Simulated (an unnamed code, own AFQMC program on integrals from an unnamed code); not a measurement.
**GeNH₄ (doublet): AFQMC on the coupled-cluster ladder at distance Ge1–N2 = 3.002 Å, 6-31G**

Aim: compute GeNH₄ (doublet) with auxiliary-field quantum Monte Carlo on the same integrals as coupled cluster, and set the energies side by side.

The runs use the unnamed code, Gaussian basis, and an in-house AFQMC program on its integrals; all values are calculated; 6-31G, frozen cores.

To be run: PBE (unrestricted); r2SCAN (unrestricted); PBE0 (unrestricted); B3LYP (unrestricted); wB97M-V (unrestricted); B2PLYP (unrestricted); CCSD(T) on ROHF; CCSDT(Q) on ROHF; Phaseless AFQMC, CISD trial on ROHF; CCSD(T) on UHF; CCSDT(Q) on UHF; Phaseless AFQMC, single-determinant trial on UHF.

3 further runs of the same task are left out: 1 for a known fault of the program, 2 that didn't finish.

## (1) The system

The geometry derives from a PBE0/def2-TZVP stationary point (not a proven minimum). One bond is set to the value named and the two fragments are kept rigid. No spin-orbit coupling is included. The filled d shell of Ge may be among the frozen orbitals whatever the setting's name suggests; the logs give the count.

6 atoms, charge 0, spin multiplicity 2.

Atoms are counted from 1 here; the program's logs count them from 0.

Bond lengths: Ge1–H3 1.542 Å, Ge1–H4 1.537 Å, Ge1–H5 1.537 Å, N2–H6 1.025 Å. Angles: H3–Ge1–H4 110.0°, H3–Ge1–H5 110.0°, H4–Ge1–H5 109.9°.

## (2) PBE (unrestricted)

Input file in.yaml:

```yaml
crystal:
  periodic: [false, false, false]
  atoms:
    - {symbol: Ge, position_ang: [0.000000, 0.027321, 0.483633]}
    - {symbol: N, position_ang: [0.000000, -0.199015, -2.509822]}
    - {symbol: H, position_ang: [0.000000, 1.477141, 1.008993]}
    - {symbol: H, position_ang: [1.257753, -0.708644, 0.971057]}
    - {symbol: H, position_ang: [-1.257753, -0.708644, 0.971057]}
    - {symbol: H, position_ang: [0.000000, 0.736751, -2.928076]}
basis:
  gaussian: {orbitals: 6-31G}
magnetization: {spin_polarized: true, initial_magnetization: 1}
hamiltonian: {xc: {name: PBE}}
output: {orbitals: {seedname: orbitals}}
```

The run is started by

```sh
$ dft run in.yaml --threads 1 --pin off --events-out ev --progress --plain --max-ram 1382MiB
```

Log:

```text
Functional definition: PBE
  name "PBE"
  cite "Perdew, Burke & Ernzerhof, Phys. Rev. Lett. 77, 3865 (1996) doi:10.1103/PhysRevLett.77.3865"
  parent pbe
  parameter kappa = 0.804
  parameter beta = 0.06672455060314922
  exchange = pbe_x(kappa = kappa, mu = beta*pi^2/3)
  correlation = pbe_c(beta = beta)
510 factors; integrals over basis functions are off by at most 4.2e-4 eV
mean field evaluation 1: about -58039.9944 eV, gradient 3.6e1 eV
mean field evaluation 2: about -57897.6949 eV, gradient 9.4e1 eV
mean field evaluation 4: about -58038.4357 eV, gradient 2.7e1 eV
mean field evaluation 8: about -58047.7119 eV, gradient 1.8e0 eV
mean field evaluation 16: about -58047.7514 eV, gradient 5.6e-4 eV
mean field -58047.75139924 eV, -2133.2155177429 hartree, gradient 3.8e-5 eV, S^2 1.079480; 2 other end points of the search recorded, 0 dependent functions left out
reference -58047.75143668 eV, -2133.2155191190 hartree; 22, 21 occupied and 24, 25 virtual orbitals, 510 factors
Total energy: -58047.75143668 eV, -2133.2155191190 hartree
```

Wall time 1.5 s (1 thread of Arm Neoverse V2, shared host).

From the report: ⟨S²⟩ of the determinant 1.079 (pure doublet: 0.75).

## (3) r2SCAN (unrestricted)

Edit in.yaml of step 2 so:

```diff
@@ -12,3 +12,2 @@
 magnetization: {spin_polarized: true, initial_magnetization: 1}
-hamiltonian: {xc: {name: PBE}}
-output: {orbitals: {seedname: orbitals}}
+hamiltonian: {xc: {name: r2SCAN}}
```

Launched as before.

Log (excerpt; [...] marks lines left out):

```text
Functional definition: r2SCAN
  name "r2SCAN"
  cite "Furness, Kaplan, Ning, Perdew & Sun, J. Phys. Chem. Lett. 11, 8208 (2020) doi:10.1021/acs.jpclett.0c02405"
  cite "Furness, Kaplan, Ning, Perdew & Sun, J. Phys. Chem. Lett. 11, 9248 (2020) doi:10.1021/acs.jpclett.0c03077"
  parent r2scan
[...]
510 factors; integrals over basis functions are off by at most 4.2e-4 eV
[...]
mean field -58057.04571943 eV, -2133.5570777101 hartree, gradient 5.7e-5 eV, S^2 1.312437; 2 other end points of the search recorded, 0 dependent functions left out
reference -58057.04573280 eV, -2133.5570782016 hartree; 22, 21 occupied and 24, 25 virtual orbitals, 510 factors
Total energy: -58057.04573280 eV, -2133.5570782016 hartree
```

It took 5.5 s on 1 thread of Arm Neoverse V2, shared host.

From the report: ⟨S²⟩ of the determinant 1.312 (pure doublet: 0.75). The determinant is far from a pure spin state, so its energy mixes those of several spin states (harmless only where they are near-degenerate, as at dissociation).

## (4) PBE0 (unrestricted)

Edit in.yaml of step 3 so:

```diff
@@ -12,2 +12,3 @@
 magnetization: {spin_polarized: true, initial_magnetization: 1}
-hamiltonian: {xc: {name: r2SCAN}}
+hamiltonian: {xc: {name: PBE0}}
+output: {orbitals: {seedname: orbitals}}
```

Launched as before.

Log (excerpt; [...] marks lines left out):

```text
Functional definition: PBE0
  name "PBE0"
  cite "Adamo & Barone, J. Chem. Phys. 110, 6158 (1999) doi:10.1063/1.478522"
  cite "Perdew, Burke & Ernzerhof, Phys. Rev. Lett. 77, 3865 (1996) doi:10.1103/PhysRevLett.77.3865"
  parent pbe
[...]
510 factors; integrals over basis functions are off by at most 4.2e-4 eV
[...]
mean field -58049.46082610 eV, -2133.2783380213 hartree, gradient 2.4e-5 eV, S^2 1.377562; 3 other end points of the search recorded, 0 dependent functions left out
reference -58049.46085505 eV, -2133.2783390854 hartree; 22, 21 occupied and 24, 25 virtual orbitals, 510 factors
Total energy: -58049.46085505 eV, -2133.2783390854 hartree
```

Wall time 3.9 s (1 thread of Arm Neoverse V2, shared host).

From the report: ⟨S²⟩ of the determinant 1.378 (pure doublet: 0.75). The determinant is far from a pure spin state, so its energy mixes those of several spin states (harmless only where they are near-degenerate, as at dissociation).

## (5) B3LYP (unrestricted)

Edit in.yaml of step 4 so:

```diff
@@ -12,3 +12,2 @@
 magnetization: {spin_polarized: true, initial_magnetization: 1}
-hamiltonian: {xc: {name: PBE0}}
-output: {orbitals: {seedname: orbitals}}
+hamiltonian: {xc: {name: B3LYP}}
```

Launched as before.

Log (excerpt; [...] marks lines left out):

```text
Functional definition: B3LYP
  name "B3LYP"
  cite "Stephens, Devlin, Chabalowski & Frisch, J. Phys. Chem. 98, 11623 (1994) doi:10.1021/j100096a001"
  cite "Becke, Phys. Rev. A 38, 3098 (1988) doi:10.1103/PhysRevA.38.3098"
  cite "Lee, Yang & Parr, Phys. Rev. B 37, 785 (1988) doi:10.1103/PhysRevB.37.785"
  cite "Vosko, Wilk & Nusair, Can. J. Phys. 58, 1200 (1980) doi:10.1139/p80-159"
[...]
510 factors; integrals over basis functions are off by at most 4.2e-4 eV
[...]
mean field -58059.90449686 eV, -2133.6621358430 hartree, gradient 8.1e-5 eV, S^2 1.296511; 2 other end points of the search recorded, 0 dependent functions left out
reference -58059.90472216 eV, -2133.6621441224 hartree; 22, 21 occupied and 24, 25 virtual orbitals, 510 factors
Total energy: -58059.90472216 eV, -2133.6621441224 hartree
```

It took 3.5 s on 1 thread of Arm Neoverse V2, shared host.

From the report: ⟨S²⟩ of the determinant 1.297 (pure doublet: 0.75). The determinant is far from a pure spin state, so its energy mixes those of several spin states (harmless only where they are near-degenerate, as at dissociation).

## (6) wB97M-V (unrestricted)

Edit in.yaml of step 5 so:

```diff
@@ -12,2 +12,3 @@
 magnetization: {spin_polarized: true, initial_magnetization: 1}
-hamiltonian: {xc: {name: B3LYP}}
+hamiltonian: {xc: {name: wB97M-V}}
+output: {orbitals: {seedname: orbitals}}
```

The command is unchanged.

Log (excerpt; [...] marks lines left out):

```text
Functional definition: wB97M-V
  name "wB97M-V"
  cite "Mardirossian & Head-Gordon, J. Chem. Phys. 144, 214110 (2016) doi:10.1063/1.4952647"
  cite "Becke, J. Chem. Phys. 107, 8554 (1997) doi:10.1063/1.475007"
  cite "Vydrov & Van Voorhis, J. Chem. Phys. 133, 244103 (2010) doi:10.1063/1.3521275"
  # Of w^i u^j: cxij and so on, Table III.
[...]
  gx(w, u) = 1 - cx + cx01*u + cx10*w
  gss(w, u) = css00 + css04*u^4 + css10*w + css20*w^2 + css43*w^4*u^3
  gos(w, u) = cos00 + cos10*w + (cos20 + cos21*u)*w^2 + (cos60 + cos61*u)*w^6
[...]
      + integral(e_c_pw_mod_opposite_spin*gos(b97_w_opposite, b97_u_opposite)) + vv10(b, c)
510 factors; integrals over basis functions are off by at most 4.2e-4 eV
155 factors; integrals over basis functions are off by at most 5.2e-6 eV
[...]
mean field -58054.19489308 eV, -2133.4523117740 hartree, gradient 1.9e-5 eV, S^2 1.435683; 1 other end points of the search recorded, 0 dependent functions left out
reference -58054.19493584 eV, -2133.4523133453 hartree; 22, 21 occupied and 24, 25 virtual orbitals, 510 factors
Total energy: -58054.19493584 eV, -2133.4523133453 hartree
```

Wall time 10 s (1 thread of Arm Neoverse V2, shared host).

From the report: ⟨S²⟩ of the determinant 1.436 (pure doublet: 0.75). The determinant is far from a pure spin state, so its energy mixes those of several spin states (harmless only where they are near-degenerate, as at dissociation).

## (7) B2PLYP (unrestricted)

Edit in.yaml of step 6 so:

```diff
@@ -12,3 +12,3 @@
 magnetization: {spin_polarized: true, initial_magnetization: 1}
-hamiltonian: {xc: {name: wB97M-V}}
-output: {orbitals: {seedname: orbitals}}
+hamiltonian: {xc: {name: B2PLYP}}
+correlation: {electrons: outside_noble_gas}
```

The command is unchanged.

Log (excerpt; [...] marks lines left out):

```text
Functional definition: B2PLYP
  name "B2PLYP"
  cite "Grimme, J. Chem. Phys. 124, 034108 (2006) doi:10.1063/1.2148954"
  cite "Becke, Phys. Rev. A 38, 3098 (1988) doi:10.1103/PhysRevA.38.3098"
  cite "Lee, Yang & Parr, Phys. Rev. B 37, 785 (1988) doi:10.1103/PhysRevB.37.785"
[...]
510 factors; integrals over basis functions are off by at most 4.2e-4 eV
[...]
mean field -58043.50383125 eV, -2133.0594224986 hartree, gradient 9.5e-6 eV, S^2 1.527359; 5 other end points of the search recorded, 0 dependent functions left out
15 core orbitals not correlated: weight in the atoms' cores, before any rotation towards them, 0.997 or more for the frozen orbitals, at most 0.001 for the correlated occupied ones
reference -58043.50397412 eV, -2133.0594277489 hartree; 7, 6 occupied and 24, 25 virtual orbitals, 510 factors
second order -3.94553857 eV of doubles, -0.00000000 eV of singles
Total energy: -58044.56926954 eV, -2133.0985766333 hartree
```

It took 4.8 s on 1 thread of Arm Neoverse V2, shared host.

From the report: ⟨S²⟩ of the determinant 1.527 (pure doublet: 0.75). The determinant is far from a pure spin state, so its energy mixes those of several spin states (harmless only where they are near-degenerate, as at dissociation).

## (8) CCSD(T) on ROHF

Edit in.yaml of step 7 so:

```diff
@@ -11,4 +11,3 @@
   gaussian: {orbitals: 6-31G}
-magnetization: {spin_polarized: true, initial_magnetization: 1}
-hamiltonian: {xc: {name: B2PLYP}}
-correlation: {electrons: outside_noble_gas}
+magnetization: {spin_polarized: false, initial_magnetization: 1}
+correlation: {method: ccsd_t, electrons: outside_noble_gas, hamiltonian_folder: ham}
```

The command is unchanged.

Log (excerpt; [...] marks lines left out):

```text
Functional definition: HF
  name "HF"
  cite "Fock, Z. Phys. 61, 126 (1930) doi:10.1007/BF01340294"
  parent pbe
[...]
510 factors; integrals over basis functions are off by at most 4.2e-4 eV
[...]
mean field -58003.27095604 eV, -2131.5808916054 hartree, gradient 2.7e-6 eV, S^2 0.750000; 9 other end points of the search recorded, 0 dependent functions left out
[...]
determinant -58003.27095604 eV, -2131.5808916054 hartree, with singles and doubles -58009.20416346 eV, -2131.7989329564 hartree
determinant -58002.48622484 eV, -2131.5520532657 hartree, with singles and doubles -58007.14280676 eV, -2131.7231794950 hartree
determinant -58002.06125124 eV, -2131.5364357738 hartree, with singles and doubles -58006.49121612 eV, -2131.6992339806 hartree
determinant -58003.27095604 eV, -2131.5808916054 hartree, with singles and doubles -58009.22369655 eV, -2131.7996507841 hartree
determinant -58002.89777675 eV, -2131.5671775192 hartree, with singles and doubles -58009.19440515 eV, -2131.7985743450 hartree
determinant -58002.89777675 eV, -2131.5671775192 hartree, with singles and doubles -58009.22335009 eV, -2131.7996380521 hartree
unrestricted determinant -58005.30409284 eV, -2131.6556080046 hartree, S^2 1.6524
15 core orbitals not correlated: weight in the atoms' cores, before any rotation towards them, 0.999 or more for the frozen orbitals, at most 0.001 for the correlated occupied ones
reference -58003.27095604 eV, -2131.5808916054 hartree; 7, 6 occupied and 24, 25 virtual orbitals, 510 factors
second order -4.58729968 eV of doubles, -0.02804953 eV of singles
cycle   1  -5.10384018 eV  change   -6.6e-1 eV  update   1.1e-1
[...]
cycle  19  -5.95274069 eV  change    1.2e-6 eV  update   4.7e-6
perturbative correction -0.20961909 eV, -0.0077033594 hartree
WARN: these amplitudes may be one of several solutions (largest doubles amplitude 0.33, level shift 0.90 eV)
Total energy: -58009.43331582 eV, -2131.8073541501 hartree
```

Wall time 6.5 s (1 thread of Arm Neoverse V2, shared host).

From the report: correlation -6.1624 eV; T1 0.069; largest double amplitude 0.33. The report flags that the cluster equations may have other roots.

This run also writes the integrals to the folder ham.

## (9) CCSDT(Q) on ROHF

Edit in.yaml of step 8 so:

```diff
@@ -12,2 +12,2 @@
 magnetization: {spin_polarized: false, initial_magnetization: 1}
-correlation: {method: ccsd_t, electrons: outside_noble_gas, hamiltonian_folder: ham}
+correlation: {method: ccsdt_q, electrons: outside_noble_gas}
```

Same command.

Log (excerpt; [...] marks lines left out):

```text
Functional definition: HF
  name "HF"
  cite "Fock, Z. Phys. 61, 126 (1930) doi:10.1007/BF01340294"
  parent pbe
[...]
881 factors; integrals over basis functions are off by at most 9.7e-8 eV
[...]
mean field -58003.27127446 eV, -2131.5809033072 hartree, gradient 5.0e-6 eV, S^2 0.750000; 9 other end points of the search recorded, 0 dependent functions left out
[...]
determinant -58003.27127446 eV, -2131.5809033072 hartree, with singles and doubles -58009.20455373 eV, -2131.7989472983 hartree
determinant -58002.48664464 eV, -2131.5520686930 hartree, with singles and doubles -58007.14324189 eV, -2131.7231954855 hartree
determinant -58002.06174374 eV, -2131.5364538730 hartree, with singles and doubles -58006.49173479 eV, -2131.6992530413 hartree
determinant -58003.27127446 eV, -2131.5809033072 hartree, with singles and doubles -58009.22407825 eV, -2131.7996648113 hartree
determinant -58002.89807306 eV, -2131.5671884086 hartree, with singles and doubles -58009.19477342 eV, -2131.7985878786 hartree
determinant -58002.89807306 eV, -2131.5671884086 hartree, with singles and doubles -58009.22373244 eV, -2131.7996521031 hartree
unrestricted determinant -58005.30448687 eV, -2131.6556224850 hartree, S^2 1.6524
15 core orbitals not correlated: weight in the atoms' cores, before any rotation towards them, 0.999 or more for the frozen orbitals, at most 0.001 for the correlated occupied ones
reference -58003.27127446 eV, -2131.5809033072 hartree; 7, 6 occupied and 24, 25 virtual orbitals, 881 factors
second order -4.58742614 eV of doubles, -0.02804841 eV of singles
cycle   1  -5.10390432 eV  change   -6.6e-1 eV  update   1.2e-1
[...]
cycle  32  -6.19123210 eV  change   -3.1e-7 eV  update   4.0e-7
perturbative correction -0.02417328 eV, -0.0008883517 hartree
WARN: these amplitudes may be one of several solutions (largest doubles amplitude 0.39, level shift 0.90 eV)
Total energy: -58009.48667985 eV, -2131.8093152420 hartree
```

Wall time 29 s (1 thread of Arm Neoverse V2, shared host); peak memory 0.49 GiB.

From the report: correlation -6.2154 eV; T1 0.053; largest double amplitude 0.39. The report flags that the cluster equations may have other roots.

## (10) Phaseless AFQMC, CISD trial on ROHF

It reads the integrals that the CCSD(T) run on this determinant wrote.

The run is started by

```sh
$ afqmc ham --method phaseless --trial cisd --walkers 60 --populations 1 --least-time 40 --time-step 0.005 --steps-per-block 50 --equilibration-blocks 40 --max-blocks 300 --target-error 0.00086 --factor-cut 1e-05 --start spin_pure --seed 3810 --release-times 0.24,0.51,0.99,1.62,2.4 --release-step 0.03 --release-every 4 --taylor-order 6
```

Log:

```text
orbitals 31  electrons 7 6  factors 240 of 510
reference energy -2131.58089161 Eh
CCSD correlation -0.21875894 Eh in 21 cycles, weight of the determinant in the CISD state 0.7141
energy of the start -2131.799650 Eh
 block  time / (1/Eh)  mean weight  energy / Eh
     1     0.250  1.0010  -2131.795441
     2     0.500  1.0011  -2131.795268
     3     0.750  1.0015  -2131.795209
     4     1.000  1.0006  -2131.798067
     5     1.250  0.9995  -2131.801160
     6     1.500  1.0001  -2131.799943
     7     1.750  1.0010  -2131.800632
     8     2.000  0.9987  -2131.799447
     9     2.250  1.0012  -2131.801996
    10     2.500  1.0016  -2131.803360
    11     2.750  0.9995  -2131.809472
    16     4.000  0.9998  -2131.797543
    21     5.250  0.9995  -2131.803750
    26     6.500  1.0017  -2131.808791
    31     7.750  1.0013  -2131.803446
    36     9.000  0.9985  -2131.813921
    41    10.250  0.9989  -2131.809324
    46    11.500  1.0001  -2131.808266
    51    12.750  0.9983  -2131.798917
    56    14.000  1.0020  -2131.808968
    61    15.250  1.0002  -2131.806590
    66    16.500  0.9988  -2131.798249
    71    17.750  0.9993  -2131.796345
    76    19.000  0.9984  -2131.802081
    81    20.250  1.0002  -2131.811835
    86    21.500  0.9995  -2131.810083
    91    22.750  0.9991  -2131.814121
    96    24.000  1.0001  -2131.798989
   101    25.250  1.0007  -2131.813858
   106    26.500  0.9986  -2131.807110
   111    27.750  0.9995  -2131.813077
   116    29.000  0.9983  -2131.803820
   121    30.250  0.9986  -2131.808065
   126    31.500  1.0005  -2131.798814
   131    32.750  0.9984  -2131.811740
   136    34.000  0.9973  -2131.810316
   141    35.250  0.9996  -2131.798884
   146    36.500  1.0002  -2131.798442
   151    37.750  1.0020  -2131.803116
   156    39.000  1.0007  -2131.807508
   161    40.250  0.9967  -2131.796146
   166    41.500  1.0014  -2131.807270
   171    42.750  0.9996  -2131.805634
   176    44.000  1.0028  -2131.820937
   181    45.250  0.9995  -2131.804528
   186    46.500  1.0005  -2131.808171
   191    47.750  0.9989  -2131.805147
   196    49.000  0.9989  -2131.805141
blocks merged  error / Eh  count
     1  0.000459  160
     2  0.000557  80
     4  0.000627  40
     8  0.000778  20
    16  0.000850  10
released: time / (1/Eh)  energy / Eh  error  mean overlap
  0.24  -2131.805793  0.000914  1.0098
  0.51  -2131.806404  0.000906  1.0090
  0.99  -2131.807830  0.000902  0.9825
  1.62  -2131.808265  0.001131  0.9790
  2.40  -2131.807945  0.001114  0.9669
energy -2131.804828 +/- 0.000778 Eh
```

Energy -58009.3646 ± 0.0212 eV. Caveats: constraint bias not in the error; other roots.

## (11) CCSD(T) on UHF

Edit in.yaml of step 9 so:

```diff
@@ -11,3 +11,3 @@
   gaussian: {orbitals: 6-31G}
-magnetization: {spin_polarized: false, initial_magnetization: 1}
-correlation: {method: ccsdt_q, electrons: outside_noble_gas}
+magnetization: {spin_polarized: true, initial_magnetization: 1}
+correlation: {method: ccsd_t, electrons: outside_noble_gas, hamiltonian_folder: ham}
```

The run is started by

```sh
$ dft run in.yaml --threads 1 --pin off --events-out ev --progress --plain --max-ram 1382MiB
```

Log (excerpt; [...] marks lines left out):

```text
Functional definition: HF
  name "HF"
  cite "Fock, Z. Phys. 61, 126 (1930) doi:10.1007/BF01340294"
  parent pbe
[...]
510 factors; integrals over basis functions are off by at most 4.2e-4 eV
[...]
mean field -58005.30409284 eV, -2131.6556080046 hartree, gradient 1.5e-6 eV, S^2 1.652439; 15 other end points of the search recorded, 0 dependent functions left out
determinant -58005.30409284 eV, -2131.6556080046 hartree, with singles and doubles -58009.23985678 eV, -2131.8002446618 hartree
determinant -58004.33858407 eV, -2131.6201262119 hartree, with singles and doubles -58008.86437235 eV, -2131.7864458632 hartree
determinant -58003.80484456 eV, -2131.6005116466 hartree, with singles and doubles -58008.04003708 eV, -2131.7561521010 hartree
determinant -58002.67135387 eV, -2131.5588566319 hartree, with singles and doubles -58007.15031921 eV, -2131.7234555723 hartree
determinant -58002.09612518 eV, -2131.5377173674 hartree, with singles and doubles -58006.49350226 eV, -2131.6993179947 hartree
determinant -58005.30409284 eV, -2131.6556080046 hartree, with singles and doubles -58009.29674718 eV, -2131.8023353452 hartree
determinant -58004.33858407 eV, -2131.6201262119 hartree, with singles and doubles -58009.09566375 eV, -2131.7949456654 hartree
determinant -58003.28053764 eV, -2131.5812437225 hartree, with singles and doubles -58009.17063220 eV, -2131.7977007053 hartree
15 core orbitals not correlated: weight in the atoms' cores, before any rotation towards them, 0.998 or more for the frozen orbitals, at most 0.001 for the correlated occupied ones
reference -58005.30409284 eV, -2131.6556080046 hartree; 7, 6 occupied and 24, 25 virtual orbitals, 510 factors
second order -2.96823861 eV of doubles, -0.00000000 eV of singles
cycle   1  -3.99265156 eV  change    2.8e-6 eV  update   4.8e-6
[...]
cycle   5  -3.99262405 eV  change    6.2e-6 eV  update   1.7e-6
perturbative correction -0.08563287 eV, -0.0031469500 hartree
Total energy: -58009.38234976 eV, -2131.8054811822 hartree
```

Run time: 9 s. Hardware: 1 thread of Arm Neoverse V2, shared host.

From the report: ⟨S²⟩ of the determinant 1.652 (pure doublet: 0.75); correlation -4.0783 eV; T1 0.040; largest double amplitude 0.19. The determinant is far from a pure spin state, so its energy mixes those of several spin states (harmless only where they are near-degenerate, as at dissociation).

This run also writes the integrals to the folder ham.

(Part 1 of 2 ends here.)
